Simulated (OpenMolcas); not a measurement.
# Pd⁴⁺ among point charges: CASSCF and CASPT2 levels and susceptibility, part 2 of 2

Aim: the splitting of the states of Pd⁴⁺ in the field of 6 point charges, its lowest levels with spin-orbit coupling and its magnetic susceptibility.

OpenMolcas 26.06; ANO-RCC-VTZP, DKH2, active space 6 electrons in 5 orbitals (4d), orbitals: per spin and parity. Surroundings: 6 point charges of -1.7 e arranged as an octahedron (Oh), 2.23 Å from the ion. The steps go on from the part before.

### Step 7. CASPT2: IPEA 0.25, imaginary shift 0.1 (closed shells correlated: 4s 4p)

a.inp

```
>>> COPY JOB001 $Project.JobIph
&CASPT2
Multistate=5 1 2 3 4 5
NoMult
Frozen=8 6
IPEA=0.25
Imaginary=0.1
MaxIter=60
WThr=0.0 0.3 0.05
PrWF=0.5
NoMix
>>> COPY JOB002 $Project.JobIph
&CASPT2
Multistate=45 1 2 3 4 5 6 7 8 9 10 11 12 13 14 15 16 17 18 19 20 21 22
23 24 25 26 27 28 29 30 31 32 33 34 35 36 37 38 39 40 41 42 43 44 45
NoMult
Frozen=8 6
IPEA=0.25
Imaginary=0.1
MaxIter=60
WThr=0.0 0.3 0.05
PrWF=0.5
NoMix
>>> COPY JOB003 $Project.JobIph
&CASPT2
Multistate=50 1 2 3 4 5 6 7 8 9 10 11 12 13 14 15 16 17 18 19 20 21 22
23 24 25 26 27 28 29 30 31 32 33 34 35 36 37 38 39 40 41 42 43 44 45 46
47 48 49 50
NoMult
Frozen=8 6
IPEA=0.25
Imaginary=0.1
MaxIter=60
WThr=0.0 0.3 0.05
PrWF=0.5
NoMix
```

Log:

```text
Orbital specifications:
      -----------------------

      Symmetry species                           1   2
                                                ag  au
      Frozen orbitals                            8   6
      Inactive orbitals                          1   3
      Active orbitals                            5   0
      Secondary orbitals                        22  23
      Deleted orbitals                           0   0
      Number of basis functions                 36  32
Type of calculation                        SS-CASPT2
      Fock operator                              state-specific
      IPEA shift                                 0.25
      Real shift                                 0.00
      Imaginary shift                            0.10
      The input orbitals will be transformed to quasi-canonical
Reference energy:       -5047.8784905747
      E2 (Non-variational):      -0.4072638746
      Shift correction:          -0.0001037345
      E2 (Variational):          -0.4073676091
      Total energy:           -5048.2858581838
      Residual norm:              0.0000000920
      Reference weight:           0.94333
      Contributions to the CASPT2 correlation energy
      Active & Virtual Only:         -0.1130308599
      One Inactive Excited:          -0.2002948829
      Two Inactive Excited:          -0.0939381319
Reference energy:       -5047.8784905747
      E2 (Non-variational):      -0.4072912129
      Shift correction:          -0.0001037207
      E2 (Variational):          -0.4073949336
      Total energy:           -5048.2858855084
      Residual norm:              0.0000000921
      Reference weight:           0.94333
      Contributions to the CASPT2 correlation energy
      Active & Virtual Only:         -0.1130258568
      One Inactive Excited:          -0.2003182431
      Two Inactive Excited:          -0.0939471131
::    CASPT2 Root  1     Total energy:  -5048.28585818
::    CASPT2 Root  2     Total energy:  -5048.28588551
::    CASPT2 Root  3     Total energy:  -5048.28584270
::    CASPT2 Root  4     Total energy:  -5048.27149323
::    CASPT2 Root  5     Total energy:  -5048.27145331
Orbital specifications:
      -----------------------

      Symmetry species                           1   2
                                                ag  au
      Frozen orbitals                            8   6
      Inactive orbitals                          1   3
      Active orbitals                            5   0
      Secondary orbitals                        22  23
      Deleted orbitals                           0   0
      Number of basis functions                 36  32
Type of calculation                        SS-CASPT2
      Fock operator                              state-specific
      IPEA shift                                 0.25
      Real shift                                 0.00
      Imaginary shift                            0.10
      The input orbitals will be transformed to quasi-canonical
Reference energy:       -5047.7879141852
      E2 (Non-variational):      -0.4127056148
      Shift correction:          -0.0001026530
      E2 (Variational):          -0.4128082677
      Total energy:           -5048.2007224530
      Residual norm:              0.0000009578
      Reference weight:           0.94285
      Contributions to the CASPT2 correlation energy
      Active & Virtual Only:         -0.1138955075
      One Inactive Excited:          -0.2065954000
      Two Inactive Excited:          -0.0922147073
Reference energy:       -5047.7879141852
      E2 (Non-variational):      -0.4127965530
      Shift correction:          -0.0001027292
      E2 (Variational):          -0.4128992822
      Total energy:           -5048.2008134674
      Residual norm:              0.0000009602
      Reference weight:           0.94282
      Contributions to the CASPT2 correlation energy
      Active & Virtual Only:         -0.1139178366
      One Inactive Excited:          -0.2066559628
      Two Inactive Excited:          -0.0922227536
::    CASPT2 Root  1     Total energy:  -5048.20072245
::    CASPT2 Root  2     Total energy:  -5048.20081347
::    CASPT2 Root  3     Total energy:  -5048.19961703
::    CASPT2 Root  4     Total energy:  -5048.19633634
::    CASPT2 Root  5     Total energy:  -5048.19662700
::    CASPT2 Root  6     Total energy:  -5048.19684828
::    CASPT2 Root  7     Total energy:  -5048.19349828
::    CASPT2 Root  8     Total energy:  -5048.19283378
::    CASPT2 Root  9     Total energy:  -5048.19351615
::    CASPT2 Root 10     Total energy:  -5048.18830446
::    CASPT2 Root 11     Total energy:  -5048.18870458
::    CASPT2 Root 12     Total energy:  -5048.18717880
::    CASPT2 Root 13     Total energy:  -5048.18704063
::    CASPT2 Root 14     Total energy:  -5048.18695362
::    CASPT2 Root 15     Total energy:  -5048.18460439
::    CASPT2 Root 16     Total energy:  -5048.18458222
::    CASPT2 Root 17     Total energy:  -5048.18454094
::    CASPT2 Root 18     Total energy:  -5048.17740579
::    CASPT2 Root 19     Total energy:  -5048.17770392
::    CASPT2 Root 20     Total energy:  -5048.17752990
::    CASPT2 Root 21     Total energy:  -5048.17768889
::    CASPT2 Root 22     Total energy:  -5048.17768894
::    CASPT2 Root 23     Total energy:  -5048.17763754
::    CASPT2 Root 24     Total energy:  -5048.17776577
::    CASPT2 Root 25     Total energy:  -5048.17244256
::    CASPT2 Root 26     Total energy:  -5048.17258125
::    CASPT2 Root 27     Total energy:  -5048.16669980
::    CASPT2 Root 28     Total energy:  -5048.16195063
::    CASPT2 Root 29     Total energy:  -5048.16193278
::    CASPT2 Root 30     Total energy:  -5048.16190625
Orbital specifications:
      -----------------------

      Symmetry species                           1   2
                                                ag  au
      Frozen orbitals                            8   6
      Inactive orbitals                          1   3
      Active orbitals                            5   0
      Secondary orbitals                        22  23
      Deleted orbitals                           0   0
      Number of basis functions                 36  32
Type of calculation                        SS-CASPT2
      Fock operator                              state-specific
      IPEA shift                                 0.25
      Real shift                                 0.00
      Imaginary shift                            0.10
      The input orbitals will be transformed to quasi-canonical
Reference energy:       -5047.7504568581
      E2 (Non-variational):      -0.4093777242
      Shift correction:          -0.0000976839
      E2 (Variational):          -0.4094754081
      Total energy:           -5048.1599322662
      Residual norm:              0.0000003730
      Reference weight:           0.94430
      Contributions to the CASPT2 correlation energy
      Active & Virtual Only:         -0.1136662723
      One Inactive Excited:          -0.2033108540
      Two Inactive Excited:          -0.0924005978
Reference energy:       -5047.7424190681
      E2 (Non-variational):      -0.4139242745
      Shift correction:          -0.0001018620
      E2 (Variational):          -0.4140261364
      Total energy:           -5048.1564452045
      Residual norm:              0.0000006619
      Reference weight:           0.94291
      Contributions to the CASPT2 correlation energy
      Active & Virtual Only:         -0.1133076950
      One Inactive Excited:          -0.2104269751
      Two Inactive Excited:          -0.0901896044
::    CASPT2 Root  1     Total energy:  -5048.15993227
::    CASPT2 Root  2     Total energy:  -5048.15644520
::    CASPT2 Root  3     Total energy:  -5048.15631190
::    CASPT2 Root  4     Total energy:  -5048.15642771
::    CASPT2 Root  5     Total energy:  -5048.15258539
::    CASPT2 Root  6     Total energy:  -5048.15238540
::    CASPT2 Root  7     Total energy:  -5048.15241472
::    CASPT2 Root  8     Total energy:  -5048.14557290
::    CASPT2 Root  9     Total energy:  -5048.14555578
::    CASPT2 Root 10     Total energy:  -5048.14533108
::    CASPT2 Root 11     Total energy:  -5048.14289582
::    CASPT2 Root 12     Total energy:  -5048.14187885
::    CASPT2 Root 13     Total energy:  -5048.14198237
::    CASPT2 Root 14     Total energy:  -5048.14178483
::    CASPT2 Root 15     Total energy:  -5048.14184311
::    CASPT2 Root 16     Total energy:  -5048.14149337
::    CASPT2 Root 17     Total energy:  -5048.14165632
::    CASPT2 Root 18     Total energy:  -5048.13476125
::    CASPT2 Root 19     Total energy:  -5048.13458979
::    CASPT2 Root 20     Total energy:  -5048.12993341
::    CASPT2 Root 21     Total energy:  -5048.12990180
::    CASPT2 Root 22     Total energy:  -5048.12999178
::    CASPT2 Root 23     Total energy:  -5048.11819165
::    CASPT2 Root 24     Total energy:  -5048.12460238
::    CASPT2 Root 25     Total energy:  -5048.12457766
::    CASPT2 Root 26     Total energy:  -5048.12459084
::    CASPT2 Root 27     Total energy:  -5048.11089842
::    CASPT2 Root 28     Total energy:  -5048.11084079
::    CASPT2 Root 29     Total energy:  -5048.09956122
::    CASPT2 Root 30     Total energy:  -5048.09551924
```

This run: 21 s of run time, 1 thread of Arm Neoverse N1, shared host.

SS-CASPT2: lowest energy less the reference's lowest, -0.4074 hartree; reference weights 0.930 to 0.944.

States without spin-orbit coupling:

```
state  degeneracy  E (cm-1)  free-ion L (%)
  5T2           3         0         D (100)
   5E           2      3158         D (100)
  3T1           3     18760          H (78)
  3T2           3     19590          H (90)
  3T1           3     20319          H (70)
   3E           2     21368          H (94)
  3T1           3     21685          P (68)
  3T2           3     22230          G (53)
  3T2           3     23739          F (53)
  3A2           1     23741         F (100)
  3T1           3     23773          F (49)
   3E           2     24877          G (93)
  3A1           1     26153         G (100)
  3T1           3     27200          G (66)
  1A1           1     27638          I (58)
  1T1           3     28415          I (75)
  3T2           3     29262          D (98)
  1T2           3     29278          I (97)
   1E           2     30792          G (53)
  1A1           1     30843          G (50)
   3E           2     31038          D (98)
  1A2           1     31377          I (99)
  1T2           3     31600          I (89)
  1T1           3     31648          G (74)
```

With spin-orbit coupling:

```json
{"E (cm-1)": "0", "Degeneracy": "3", "Label": "T2", "2S+1": "5"}
{"E (cm-1)": "430", "Degeneracy": "2", "Label": "E", "2S+1": "5"}
{"E (cm-1)": "580", "Degeneracy": "3", "Label": "T1", "2S+1": "5"}
{"E (cm-1)": "950", "Degeneracy": "1", "Label": "A1", "2S+1": "5"}
{"E (cm-1)": "1990", "Degeneracy": "3", "Label": "T1", "2S+1": "5"}
{"E (cm-1)": "2320", "Degeneracy": "3", "Label": "T2", "2S+1": "5"}
{"E (cm-1)": "4840", "Degeneracy": "1", "Label": "A2", "2S+1": "5"}
{"E (cm-1)": "5030", "Degeneracy": "3", "Label": "T2", "2S+1": "5"}
{"E (cm-1)": "5180", "Degeneracy": "2", "Label": "E", "2S+1": "5"}
{"E (cm-1)": "5510", "Degeneracy": "3", "Label": "T1", "2S+1": "5"}
{"E (cm-1)": "5760", "Degeneracy": "1", "Label": "A1", "2S+1": "5"}
{"E (cm-1)": "18920", "Degeneracy": "1", "Label": "A1", "2S+1": "3"}
{"E (cm-1)": "19000", "Degeneracy": "2", "Label": "E", "2S+1": "3"}
{"E (cm-1)": "19350", "Degeneracy": "3", "Label": "T2", "2S+1": "3"}
{"E (cm-1)": "19540", "Degeneracy": "3", "Label": "T1", "2S+1": "3"}
{"E (cm-1)": "20410", "Degeneracy": "2", "Label": "E", "2S+1": "3"}
{"E (cm-1)": "20440", "Degeneracy": "1", "Label": "A2", "2S+1": "3"}
{"E (cm-1)": "20570", "Degeneracy": "3", "Label": "T1", "2S+1": "3"}
{"E (cm-1)": "20590", "Degeneracy": "3", "Label": "T2", "2S+1": "3"}
{"E (cm-1)": "20940", "Degeneracy": "2", "Label": "E", "2S+1": "3"}
{"E (cm-1)": "21340", "Degeneracy": "3", "Label": "T2", "2S+1": "3"}
{"E (cm-1)": "21420", "Degeneracy": "3", "Label": "T1", "2S+1": "3"}
{"E (cm-1)": "21560", "Degeneracy": "3", "Label": "T2", "2S+1": "3"}
{"E (cm-1)": "21780", "Degeneracy": "3", "Label": "T1", "2S+1": "3"}
```

Powder χT (cm³ K/mol): 3.54 at 2 K, 3.56 at 5 K, 3.58 at 10 K, 3.64 at 20 K, 3.80 at 50 K, 4.06 at 100 K, 4.30 at 150 K, 4.50 at 200 K, 4.65 at 250 K, 4.76 at 300 K.

### Step 8. The methods side by side

A. CASSCF
B. SS-CASPT2, IPEA 0.25, imaginary shift 0.1 (closed shells correlated: 4s 4p)

```
method  ground state  first state of that spin (cm-1)  first gap with spin-orbit (cm-1)  χT at 300 K
     A           5T2                          5E 2908                             413.7         4.82
     B           5T2                          5E 3158                             430.6         4.76
```

### Step 9. Results

What follows sums up all 2 parts.

| quantity | value |
| --- | --- |
| method | SS-CASPT2, IPEA 0.25, imaginary shift 0.1 (closed shells correlated: 4s 4p) |
| spin-free ground state | 5T2, 3-fold in its orbital part |
| first state of the same spin within the active space | 5E at 3160 cm⁻¹ |
| lowest level | 3-fold T2 |
| next level | 430.6 cm⁻¹ |
| χT at 300 K | 4.76 cm³ K/mol |
| effective moment at 300 K | 6.17 μB |

Cost by method:

```
                                              method  time of its own steps  time with the reference
                                           A. CASSCF                   39 s                     39 s
B. SS-CASPT2, IPEA 0.25, imaginary shift 0.1, +4s 4p                   21 s                     60 s
```

Times are of one thread on a shared host.

The spin-free ground state (5T2) comes to 100 % from free-ion D terms and keeps the highest spin of the shell. χT at 300 K is 4.76, against 3.01 cm³ K/mol for the spin alone, so orbital moment adds to it. An active space of the d shell alone favours high spin; real ions in strong fields can be low spin. CASPT2 does not keep the components of a term degenerate, and the means are used. The field of point charges can differ much from that of real complexes. With metal d orbitals alone active, the gaps between spin states are rough; where two lie within a few thousand cm-1, their order is open. Point charges carry no covalency, so the field is a model and not that of real ligands.
